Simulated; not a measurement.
# Al3FeCo2: properties of a relaxed candidate

Aim: for this structure of Al3FeCo2, see whether it has a gap, which orbitals make up the states near it and how charge is shared, tighten the relaxation and compute its phonons.

Computed with an electronic-structure code (DFT PBE, scalar-relativistic, plane waves, PAW, unless a step's input says otherwise).

### 1 The system as given

Symmetry: P-3m1, No. 164, trigonal system. Conventional cell: a = 4.039 Å, b = 4.039 Å, c = 4.944 Å, α = 90.00°, β = 90.00°, γ = 120.00°. Al (site symmetry -3m) is surrounded by 6 Co at 2.47 Å and 2 Fe at 2.47 Å. Al (site symmetry 3m) is surrounded by 5 Co at 2.47 to 2.48 Å and 3 Fe at 2.47 Å. Around Fe (site symmetry -3m) lie 8 Al at 2.47 Å. Around Co (site symmetry 3m) lie 8 Al at 2.47 to 2.48 Å.

Coordinates:

```
Al Fe Co
1.0
     4.03911    0.00000    0.00000
    -2.01955    3.49797    0.00000
     0.00000    0.00000    4.94397
Al Fe Co
3 1 2
Cartesian
  0.0000 0.0000 0.0000
  2.0196 1.1660 1.6531
  0.0000 2.3320 3.2909
  0.0000 0.0000 2.4720
  0.0000 2.3320 0.8179
  2.0196 1.1660 4.1261
```

The cell was relaxed beforehand at this level, from a generated guess; it needn't be the stable form of this composition. At a tolerance of 0.05 Å it has space group P-3m1 (No. 164); it has 11.64 Å³/atom, an uncorrected energy of -0.52 eV/atom over the elements.

### 2 Bands, states and charges

input.yaml reads:

```yaml
crystal:
  lattice:
    - [4.039105782, 0.0, 0.0]
    - [-2.019552891, 3.4979682157, 0.0]
    - [0.0, 0.0, 4.9439719602]
  atoms:
    - { symbol: Al, position: [0.0, 0.0, 0.0] }
    - { symbol: Al, position: [0.6666666667, 0.3333333333, 0.3343567781] }
    - { symbol: Al, position: [0.3333333333, 0.6666666667, 0.6656432219] }
    - { symbol: Fe, position: [0.0, 0.0, 0.5] }
    - { symbol: Co, position: [0.3333333333, 0.6666666667, 0.1654328475] }
    - { symbol: Co, position: [0.6666666667, 0.3333333333, 0.8345671525] }
basis:
  ecutwfc: 420
kpoints:
  mp_grid: { grid: [12, 12, 8] }
  band_path:
    path:
      - [[0.0, 0.0, 0.0], [0.5, 0.0, 0.0], [0.33333333, 0.33333333, 0.0], [0.0, 0.0, 0.0], [0.0, 0.0, 0.5], [0.5, 0.0, 0.5], [0.33333333, 0.33333333, 0.5], [0.0, 0.0, 0.5]]
      - [[0.5, 0.0, 0.5], [0.5, 0.0, 0.0]]
      - [[0.33333333, 0.33333333, 0.5], [0.33333333, 0.33333333, 0.0]]
    npoints: 14
hamiltonian:
  xc: pbe
scf:
  occupations: { method: gaussian, width: 0.1 }
  n_extra_bands: 15
output:
  forces: true
  stress: true
  eigenvalues: true
  populations: true
  dos: { projected: true, de: 0.02, nscf_kmesh: { grid: [15, 15, 10] } }
  bader: true
  write_density: true
  write_potential: true
  elf: true
  volumetric_format: npy
```

On the command line:

```sh
> dft run input.yaml --threads 1 --pin off --max-ram 2560MiB --backend cpu --events-out ev --progress --plain --runs-dir out
```

The log of the run:

```text
Warning: RAYON_NUM_THREADS=1 ignored (pool sized by the plan → 1); use --threads N
scf.n_extra_bands = 15 over 30 filled bands (N_el = 59.0): the run solves 45 bands
Engine: dft, x86_64-unknown-linux-gnu
Pseudopotentials: kind: paw
Pseudopotential: Al, paw, valence charge 3, recommended cutoff 420 eV (normal), Al.paw
Pseudopotential: Fe, paw, valence charge 16, recommended cutoff 420 eV (normal), Fe.paw
Pseudopotential: Co, paw, valence charge 17, recommended cutoff 420 eV (normal), Co.paw
Functional definition: PBE
  parameter kappa = 0.804
  parameter beta = 0.06672455060314922
  exchange = pbe_x(kappa = kappa, mu = beta*pi^2/3)
  correlation = pbe_c(beta = beta)
Crystal: 6 atoms, lattice volume = 69.852 Å³
Basis set: ecut = 420 eV, 1385 PW (Γ), exchange–correlation on 54×54×72 points (8 copies of the dense FFT grid, shifted against one another)
Bands: 45, of which v1, the nominal top of the filled ones, is band 30 counted from 1 (29 counted from 0)
Symmetry: 12 space group operations
Space group: P-3m1 (ITA 164), of the structure as read, at distance tolerance 4.1e-5 Å
k-points: 131 of 1152
Non-local potential: Al, projectors of the file, l = 0: 2, l = 1: 2, l = 2: 1
Non-local potential: Fe, projectors of the file, l = 0: 3, l = 1: 2, l = 2: 3, l = 3: 1
Non-local potential: Co, projectors of the file, l = 0: 3, l = 1: 2, l = 2: 3, l = 3: 1
PAW form: soft (Blöchl's): semilocal exchange-correlation on the pseudo side does not see the compensation charge
PAW one-centre angular grid: Al, 110 points (default); XC on 64 Gauss nodes
PAW one-centre angular grid: Fe, 590 points (default); XC on 64 Gauss nodes
PAW one-centre angular grid: Co, 590 points (default); XC on 64 Gauss nodes
Initial density: superposition of atomic densities (neutral atoms: chi_scale 0, normalization atom), corrected by the library's trained network
Initial wavefunctions: pseudopotential atomic-orbital guess
Functional: x = pbe(κ = 0.804, μ = 0.2195149727645171), c = pbe(β = 0.06672455060314922)
SCF iter   1: F=—  HF=-16348.401444 eV  |F-HF|=—  |Δ(HF+E_count)|=         —  Δρ=6.20e-3  dr2=1.84e-2  ethr=1.77e-3  ⟨swp⟩=5.8  Hψ=24954  notcnv=0  defer=337
preconditioner: auto → Kerker (q_TF=auto, 2.653 Å⁻¹)  [metal: Δε(μ)=0.001 eV  Ē_g=9.213 eV  σ=0.100 eV  W_gap=0.01  n_scr=22 (ndim 8)  ℏωp=26.3 eV  f_vac=0.000  D(μ)=2.48/eV (n_scr^D=20)]
SCF iter   2: F=—  HF=-16348.399979 eV  |F-HF|=—  |Δ(HF+E_count)|=   1.46e-3  Δρ=3.34e-3  dr2=5.64e-3  ethr=3.12e-5  ⟨swp⟩=1.0  Hψ=6949  notcnv=0  defer=404
SCF iter   3: F=—  HF=-16348.399650 eV  |F-HF|=—  |Δ(HF+E_count)|=   3.29e-4  Δρ=8.37e-4  dr2=2.22e-4  ethr=9.56e-6  ⟨swp⟩=1.6  Hψ=5348  notcnv=0  defer=404
SCF iter   4: F=—  HF=-16348.399631 eV  |F-HF|=—  |Δ(HF+E_count)|=   1.83e-5  Δρ=1.40e-4  dr2=1.33e-5  ethr=3.77e-7  ⟨swp⟩=2.0  Hψ=6441  notcnv=0  defer=404
SCF iter   5: F=—  HF=-16348.399543 eV  |F-HF|=—  |Δ(HF+E_count)|=   8.88e-5  Δρ=8.73e-5  dr2=3.45e-6  ethr=2.26e-8  ⟨swp⟩=2.2  Hψ=7560  notcnv=0  defer=404
SCF iter   6: F=—  HF=-16348.399542 eV  |F-HF|=—  |Δ(HF+E_count)|=   8.34e-7  Δρ=2.44e-5  dr2=3.90e-7  ethr=5.84e-9  ⟨swp⟩=2.5  Hψ=7832  notcnv=0  defer=404
SCF iter   7: F=-16348.399542 eV  HF=-16348.399542 eV  |F-HF|=7.52e-8  |Δ(HF+E_count)|=   4.61e-8  Δρ=1.29e-5  dr2=8.96e-8  ethr=1.69e-10  ⟨swp⟩=13.8  Hψ=39724  notcnv=0
SCF 1 converged in 7 iterations: F = -16348.399542 eV  dr2 = 8.96e-8
NSCF: frozen V_eff on 129 k-points
NSCF: frozen V_eff on 238 k-points
SCF converged after 7 iterations
Free energy (F): -16348.399542 eV
Harris-Foulkes:  -16348.399542 eV  (|F-HF|=7.52e-8)
Internal energy: -16348.387238 eV  (E = F + TS)
E sigma→0 (E₀):  -16348.393390 eV
Entropy (-TS):   -0.012304 eV (-2.051 meV/atom)
Fermi energy:    14.115591 eV
--- Per-component energies (eV) ---
  E_band       = -812.193546
  E_kinetic    = 1349.895272
  E_local      = -10089.276082  (includes V_loc(G=0)·N_el)
  E_nonlocal   = 1158.450918
  E_hartree    = 4361.588441
  E_xc         = -561.820722
  E_vxc        = -657.959832  (∫ρ·V_xc dr)
  E_paw        = -5803.694521  (= ΣΔE_a)
  E_vpaw       = -1296.517626  (= ΣTr[D̂ρ^β])
  E_aug_tail   = 0.000815  (compensation charges beyond the density's cutoff)
  E_ewald      = -6763.531359
  E_smearing   = -0.012304  (= −TS)
  E_closure    = 0.000000  (closes the sum)
  Σ components = -16348.399542   (vs F -16348.399542, Δ=0.00e0)
--- Forces (eV/Å), atoms counted from 1 ---
  atom   1  Al     0.00000000     0.00000000     0.00000000
  atom   2  Al    -0.00000000    -0.00000000    -0.00009619
  atom   3  Al     0.00000000     0.00000000     0.00009619
  atom   4  Fe     0.00000000     0.00000000     0.00000000
  atom   5  Co    -0.00000000    -0.00000000     0.00014946
  atom   6  Co     0.00000000     0.00000000    -0.00014946
  max |Σ_I F_I| component: 5.78e-19 eV/Å
--- Stress (GPa, compression-positive) ---
       -0.003591       0.000000      -0.000000
        0.000000      -0.003591      -0.000000
       -0.000000      -0.000000      -0.003094
  P = ⅓ Tr σ = -0.0034 GPa (-0.034 kbar)
--- Band table (eV; the first three rows and the last of 131) ---
  k-point 0: bands = ["-80.2725", "-80.2679", "-71.9441", "-43.5928", "-43.5903", "-43.5903", "-43.5756", "-43.5730", "-43.5730", "-38.0640", "-38.0499", "-38.0499", "3.4974", "8.7918", "8.8010", "11.1910", "11.1910", "11.3256", "11.3256", "11.6175", "11.6175", "13.1067", "13.2409", "13.2409", "13.3137", "13.5685", "13.5685", "13.9061", "13.9061", "13.9532", "17.2297", "17.2297", "17.4596", "17.4596", "19.1536", "19.4985", "20.4776", "20.4834", "20.4834", "22.6115", "22.6115", "22.7543", "22.7543", "23.3329", "23.3329"]
  k-point 1: bands = ["-80.2725", "-80.2679", "-71.9441", "-43.5928", "-43.5903", "-43.5903", "-43.5757", "-43.5730", "-43.5730", "-38.0641", "-38.0499", "-38.0499", "3.5963", "7.8139", "9.6161", "10.9914", "10.9914", "11.5185", "11.5185", "11.6413", "11.6413", "12.8935", "13.1184", "13.1184", "13.7250", "13.7452", "13.7452", "13.9096", "13.9096", "14.0792", "17.1957", "17.1957", "17.5071", "17.5071", "19.0401", "19.5187", "20.1386", "20.1386", "20.3935", "21.6008", "21.6008", "22.7457", "23.7908", "23.7908", "23.9872"]
  k-point 2: bands = ["-80.2724", "-80.2679", "-71.9441", "-43.5927", "-43.5903", "-43.5903", "-43.5758", "-43.5730", "-43.5730", "-38.0642", "-38.0499", "-38.0499", "3.8907", "6.8014", "10.1840", "10.7870", "10.7870", "11.6200", "11.6200", "11.7664", "11.7664", "12.8479", "13.0349", "13.0349", "13.6973", "13.7587", "13.7587", "14.1516", "14.1516", "15.0358", "17.1046", "17.1046", "17.6492", "17.6492", "18.7897", "19.4778", "19.4778", "19.5524", "20.1902", "20.7607", "20.7607", "21.7924", "24.9043", "24.9043", "25.3734"]
  k-point 130: bands = ["-80.2701", "-80.2701", "-71.9441", "-43.5947", "-43.5947", "-43.5936", "-43.5716", "-43.5716", "-43.5705", "-38.0641", "-38.0508", "-38.0508", "8.3374", "8.3467", "8.3467", "8.8940", "8.8940", "9.0629", "12.1915", "12.1915", "12.3747", "12.3752", "12.5769", "12.5769", "13.2226", "13.2625", "13.2625", "13.5271", "13.7307", "13.7307", "14.7151", "15.0754", "15.0754", "21.1777", "21.1777", "21.3412", "22.4888", "22.4888", "22.5145", "22.8843", "22.8843", "22.9543", "23.1557", "23.1557", "23.2135"]
--- Löwdin populations: 6 sites ---
  site symbol       q [e]
     0     Al      3.1850
     1     Al      3.1602
     2     Al      3.1602
     3     Fe     15.7662
     4     Co     16.6097
     5     Co     16.6097
  spilling = 0.008628 (of n_electrons = 59.000000)
--- Bader charges: 6 sites ---
  site symbol  charge [e]  shift [e]
     0     Al      1.8045     0.0001
     1     Al      1.8000     0.0001
     2     Al      1.8000     0.0001
     3     Fe     -1.7671     0.0002
     4     Co     -1.8187     0.0002
     5     Co     -1.8187     0.0002
  estimated error of the sums over rays = 6.6e-4 e
```

Run time: 70 s. Hardware: 1 thread of Intel Xeon 6975P-C (Granite Rapids), shared host; peak memory 0.76 GiB.

By site:

```
atom  Löwdin electrons  Bader charge (e)  Bader volume (Å³)
 Al1              3.18             +1.80                5.8
 Al2              3.16             +1.80                5.8
 Al3              3.16             +1.80                5.8
 Fe4             15.77             -1.77               17.5
 Co5             16.61             -1.82               17.4
 Co6             16.61             -1.82               17.4
```

The Löwdin counts miss 0.51 of the 59 electrons, which the atomic orbitals do not span, so they are no charges.

From bands.tsv, the levels nearest the Fermi level at the path's corners, in eV from the Fermi level:

```tsv
point	band 27	band 28	band 29	band 30	band 31	band 32	band 33	band 34
Γ	-0.55	-0.21	-0.21	-0.16	3.11	3.11	3.34	3.34
M	-0.86	-0.81	-0.64	-0.48	0.42	1.51	1.89	3.06
K	-0.99	-0.62	-0.62	-0.57	1.07	1.33	1.33	3.68
Γ	-0.55	-0.21	-0.21	-0.16	3.11	3.11	3.34	3.34
A	-0.56	0.45	0.45	2.81	2.81	2.83	4.08	4.08
L	-0.95	-0.66	-0.50	-0.11	0.84	1.64	1.98	3.60
H	-0.85	-0.59	-0.39	-0.39	0.60	0.96	0.96	7.06
A	-0.56	0.45	0.45	2.81	2.81	2.83	4.08	4.08
L	-0.95	-0.66	-0.50	-0.11	0.84	1.64	1.98	3.60
M	-0.86	-0.81	-0.64	-0.48	0.42	1.51	1.89	3.06
H	-0.85	-0.59	-0.39	-0.39	0.60	0.96	0.96	7.06
K	-0.99	-0.62	-0.62	-0.57	1.07	1.33	1.33	3.68
```

Counts of states by energy window (eV from the Fermi level), total and by projection:

```csv
from,to,total,Al 3s,Al 3p,Fe 3d,Co 3d
-8,-7,0.97,0.32,0.41,0.01,0.03
-7,-6,1.31,0.49,0.53,0.04,0.08
-6,-5,1.74,0.55,0.64,0.14,0.27
-5,-4,1.85,0.37,0.69,0.20,0.44
-4,-3,3.55,0.24,1.30,0.47,1.28
-3,-2,6.10,0.09,1.56,1.08,3.21
-2,-1,8.45,0.02,0.55,1.36,6.22
-1,0,9.66,0.03,0.52,4.04,4.77
0,1,2.74,0.03,0.43,0.88,1.24
1,2,2.60,0.12,0.73,0.67,0.86
2,3,1.20,0.08,0.51,0.19,0.23
3,4,1.81,0.23,0.37,0.17,0.24
4,5,2.79,0.82,0.72,0.24,0.33
5,6,2.37,0.64,0.82,0.13,0.20
```

Below -8 eV lie 25 or so more states.

Density in a lattice plane of the grid's cell (edges 4.04 and 4.94 Å, at 0.000 of the third edge), which holds Al and Fe.

Values in e/Å³, 12 rows by 10 columns:
```
 0.09  0.13  0.24  0.26  0.27  0.28  0.27  0.26  0.24  0.13
 0.23  0.25  0.25  0.26  0.29  0.32  0.30  0.25  0.25  0.25
 0.34  0.30  0.26  0.25  0.29  0.31  0.29  0.25  0.26  0.30
 1.29  0.68  0.32  0.26  0.26  0.27  0.26  0.26  0.32  0.68
13.06  5.04  0.65  0.28  0.25  0.24  0.25  0.28  0.65  5.04
33.28 12.10  1.14  0.31  0.24  0.23  0.24  0.31  1.14 12.10
13.06  5.04  0.65  0.28  0.25  0.24  0.25  0.28  0.65  5.04
 1.29  0.68  0.32  0.26  0.26  0.27  0.26  0.26  0.32  0.68
 0.34  0.30  0.26  0.25  0.29  0.31  0.29  0.25  0.26  0.30
 0.23  0.25  0.25  0.25  0.30  0.32  0.29  0.26  0.25  0.25
 0.09  0.13  0.24  0.26  0.27  0.28  0.27  0.26  0.24  0.13
 0.06  0.08  0.21  0.26  0.26  0.26  0.26  0.26  0.21  0.08
```
Columns run along the first of these edges and rows up along the second, over one cell in 10 and 12 even steps from the bottom left corner. Atoms in the plane (fractional): Al at (0.00, 0.00), Fe at (0.00, 0.50).

ELF in the same plane.

Ten even steps from '0' (0.02) to '9' (0.88):
```
00014554444444554100
00135554333334555310
33455544333334455543
55555544333334455555
44444554444444554444
22223455554555543222
43212345555555432123
65421245555555421245
98642234555554322468
99742234555554322479
98642234555554322468
65421245555555421245
43212345555555432123
22223455554555543222
44444554444444554444
55555544333334455555
33455544333334455543
00135554333334555310
00014554444444554100
10003555444445553000
```
Columns run along the first of these edges and rows up along the second, over one cell in 20 and 20 even steps from the bottom left corner. Atoms in the plane (fractional): Al at (0.00, 0.00), Fe at (0.00, 0.50).

Both are smooth fields of the valence electrons: close to the nuclei they are not physical.

The highest ELF values outside the cores: 0.53 in the shell around Al, 1.1 Å from Al; 0.53 beside Al, off the lines to its neighbours, 1.1 Å from Al.

### 3 Changed: hubbard.sites [{species: Co, l: d, u_eff: 1.0}], hubbard.double_counting fll, preconditioner kerker, dr2_threshold 1.0e-11

input.yaml reads:

```yaml
crystal:
  lattice:
    - [4.039105782, 0.0, 0.0]
    - [-2.019552891, 3.4979682157, 0.0]
    - [0.0, 0.0, 4.9439719602]
  atoms:
    - { symbol: Al, position: [0.0, 0.0, 0.0] }
    - { symbol: Al, position: [0.6666666667, 0.3333333333, 0.3343567781] }
    - { symbol: Al, position: [0.3333333333, 0.6666666667, 0.6656432219] }
    - { symbol: Fe, position: [0.0, 0.0, 0.5] }
    - { symbol: Co, position: [0.3333333333, 0.6666666667, 0.1654328475] }
    - { symbol: Co, position: [0.6666666667, 0.3333333333, 0.8345671525] }
basis:
  ecutwfc: 420
kpoints:
  mp_grid: { grid: [12, 12, 8] }
hamiltonian:
  xc: pbe
  hubbard: { sites: [{ species: Co, l: d, u_eff: 1.0 }], double_counting: fll }
scf:
  occupations: { method: gaussian, width: 0.1 }
  mixing: { preconditioner: kerker }
  convergence: { dr2_threshold: 1.0e-11 }
output:
  forces: true
  eigenvalues: true
  stress: true
```

On the command line:

```sh
> dft run input.yaml --threads 1 --pin off --max-ram 2560MiB --backend cpu --events-out ev --progress --plain --runs-dir out
```

The log of the run (excerpt; [...] marks lines left out):

```text
Warning: RAYON_NUM_THREADS=1 ignored (pool sized by the plan → 1); use --threads N
Al: projections on atomic orbitals take those of the free atom [Ne] 3s2 3p1, of charge +0.00 (hamiltonian.pseudopotentials.projection_atoms); the dataset's partial waves leave at most 3.3e-8 of an orbital's norm unspanned inside its sphere
Fe: projections on atomic orbitals take those of the free atom [Ne] 3s2 3p6 3d6 4s2, of charge +0.00 (hamiltonian.pseudopotentials.projection_atoms); the dataset's partial waves leave at most 1.1e-6 of an orbital's norm unspanned inside its sphere
Co: projections on atomic orbitals take those of the free atom [Ne] 3s2 3p6 3d7 4s2, of charge +0.00 (hamiltonian.pseudopotentials.projection_atoms); the dataset's partial waves leave at most 1.4e-6 of an orbital's norm unspanned inside its sphere
[...]
[... 1 set-up line as earlier in the session ...]
[...]
SCF iter  16: F=-16346.946309 eV  HF=-16346.946309 eV  |F-HF|=1.82e-12  |Δ(HF+E_count)|=  1.09e-11  Δρ=7.49e-8  dr2=3.29e-12  ethr=1.00e-12  ⟨swp⟩=4.0  Hψ=19750  notcnv=0
[...]
SCF converged after 16 iterations
Free energy (F): -16346.946309 eV
[...]
E sigma→0 (E₀):  -16346.940612 eV
Entropy (-TS):   -0.011393 eV (-1.899 meV/atom)
Fermi energy:    14.071976 eV
[...]
--- Forces (eV/Å), atoms counted from 1 ---
  atom   1  Al     0.00000000     0.00000000     0.00000000
  atom   2  Al    -0.00000000    -0.00000000    -0.00713279
  atom   3  Al    -0.00000000     0.00000000     0.00713279
  atom   4  Fe    -0.00000000    -0.00000000     0.00000000
  atom   5  Co     0.00000000    -0.00000000    -0.01348893
  atom   6  Co     0.00000000     0.00000000     0.01348893
[...]
--- Stress (GPa, compression-positive) ---
       -0.482353       0.000000      -0.000000
        0.000000      -0.482353      -0.000000
       -0.000000      -0.000000      -0.465127
  P = ⅓ Tr σ = -0.4766 GPa (-4.766 kbar)
--- Band table (eV; the first three rows and the last of 131) ---
[...]
Occupation matrices written to <dir>
```

Wall time 18 s (1 thread of Intel Xeon 6975P-C (Granite Rapids), shared host); peak memory 0.8 GiB.

| run | ending | energy change | pressure (GPa) | gap (eV) | force (eV/Å) | cycles | time |
| --- | --- | --- | --- | --- | --- | --- | --- |
| step 2 | converged | 0 | 0.0 | 0.00 | 0.00 | 7 | 70 s |
| variant | converged | +242.2 meV/atom (U changed: no physical gain or loss) | -0.5 | 0.00 | 0.01 | 16 | 18 s |

Changing the Hubbard U, mixing and convergence setting moves the energy by +242.2 meV/atom, and the pressure goes from 0.0 to -0.5 GPa. The U term adds an energy of its own, so the shift says nothing about which run is better.

### 4 A stricter relaxation, on the response runs' mesh and smearing

input.yaml reads:

```yaml
crystal:
  lattice:
    - [4.039105782, 0.0, 0.0]
    - [-2.019552891, 3.4979682157, 0.0]
    - [0.0, 0.0, 4.9439719602]
  atoms:
    - { symbol: Al, position: [0.0, 0.0, 0.0] }
    - { symbol: Al, position: [0.6666666667, 0.3333333333, 0.3343567781] }
    - { symbol: Al, position: [0.3333333333, 0.6666666667, 0.6656432219] }
    - { symbol: Fe, position: [0.0, 0.0, 0.5] }
    - { symbol: Co, position: [0.3333333333, 0.6666666667, 0.1654328475] }
    - { symbol: Co, position: [0.6666666667, 0.3333333333, 0.8345671525] }
basis:
  ecutwfc: 420
kpoints:
  mp_grid: { grid: [12, 12, 8] }
hamiltonian:
  xc: pbe
scf:
  occupations: { method: fermi_dirac, width: 0.15 }
output:
  forces: true
  stress: true
  eigenvalues: true
relax:
  adjacent_minimum: "off"
  f_tol: 0.001
  max_steps: 60
  cell: { stress_tol: 0.01 }
```

On the command line:

```sh
> dft run input.yaml --threads 1 --pin off --max-ram 2560MiB --backend cpu --events-out ev --progress --plain --runs-dir out
```

The log of the run (excerpt; [...] marks lines left out):

```text
Warning: RAYON_NUM_THREADS=1 ignored (pool sized by the plan → 1); use --threads N
band count auto-derived: 37 (N_el = 59.0; filled up to band 30; 36 by the electrons, moments and atoms)
[...]
[... 5 set-up lines as earlier in the session ...]
[...]
Crystal: 6 atoms, lattice volume = 69.852 Å³
Basis set: ecut = 420 eV, 1385 PW (Γ), exchange–correlation on 54×54×72 points (8 copies of the dense FFT grid, shifted against one another)
Bands: 37, of which v1, the nominal top of the filled ones, is band 30 counted from 1 (29 counted from 0)
[... 1 set-up line as earlier in the session ...]
[...]
--- Band table (eV; the first three rows and the last of 131) ---
[...]
--- Relaxed structure (3 steps of the walk, 3 accepted, 1 SCFs on fresh bases) ---
  F+E_penalty+E_count = -16348.50288421 eV   max|allowed force component| = 3.663e-4 eV/Å   (the final SCF, on the basis selected at the relaxed cell)
  cell:  # Å, volume = 70.0053 Å³
    - [4.041780803009724, -1.322202755301199e-33, 4.589829028077079e-19]
    - [-2.020890401504862, 3.5002848519346883, -3.074602453675602e-20]
    - [5.618071732195022e-19, 2.809035866097485e-19, 4.948288127630525]
  atoms:
    - { symbol: Al, position: [-2.6933672684121635e-36, 5.73526373502979e-37, -1.4619853311110404e-20] }
    - { symbol: Al, position: [0.6666666666666666, 0.33333333333333326, 0.33384990687878774] }
    - { symbol: Al, position: [0.33333333333333326, 0.6666666666666665, 0.6661500931212124] }
    - { symbol: Fe, position: [1.2037062152420224e-35, -6.018531076210112e-36, 0.5] }
    - { symbol: Co, position: [0.33333333333333326, 0.6666666666666665, 0.16632717669891883] }
    - { symbol: Co, position: [0.6666666666666666, 0.33333333333333326, 0.8336728233010812] }
```

It took 35 s on 1 thread of Intel Xeon 6975P-C (Granite Rapids), shared host; peak memory 0.62 GiB.

The steps of the relaxation:

```csv
step,energy from step 1 (eV/cell),largest force component (eV/Å),pressure (GPa),volume (Å³)
1,0.0000,0.0470,0.39,69.85
2,-0.0003,0.0212,0.16,69.94
3,-0.0003,0.0004,0.00,70.01
4,-0.0004,0.0004,0.00,70.01
```

Step 1 is the start. Step 4 repeats the geometry before it on a plane-wave basis chosen anew for that cell, so its energy need not be comparable with the rows above.

|  | before | after | change |
| --- | --- | --- | --- |
| a (Å) | 4.039 | 4.042 | +0.1 % |
| b (Å) | 4.039 | 4.042 | +0.1 % |
| c (Å) | 4.944 | 4.948 | +0.1 % |
| volume (Å³/atom) | 11.64 | 11.67 | +0.2 % |
| shortest distance (Å) | 2.471 | 2.473 | +0.1 % |
| space group (0.01 Å) | P-3m1 | P-3m1 | same |

Forces and stress were held to the start's 12 operations: a distortion of lower symmetry was not tested.

(Part 1 of 2 ends here.)
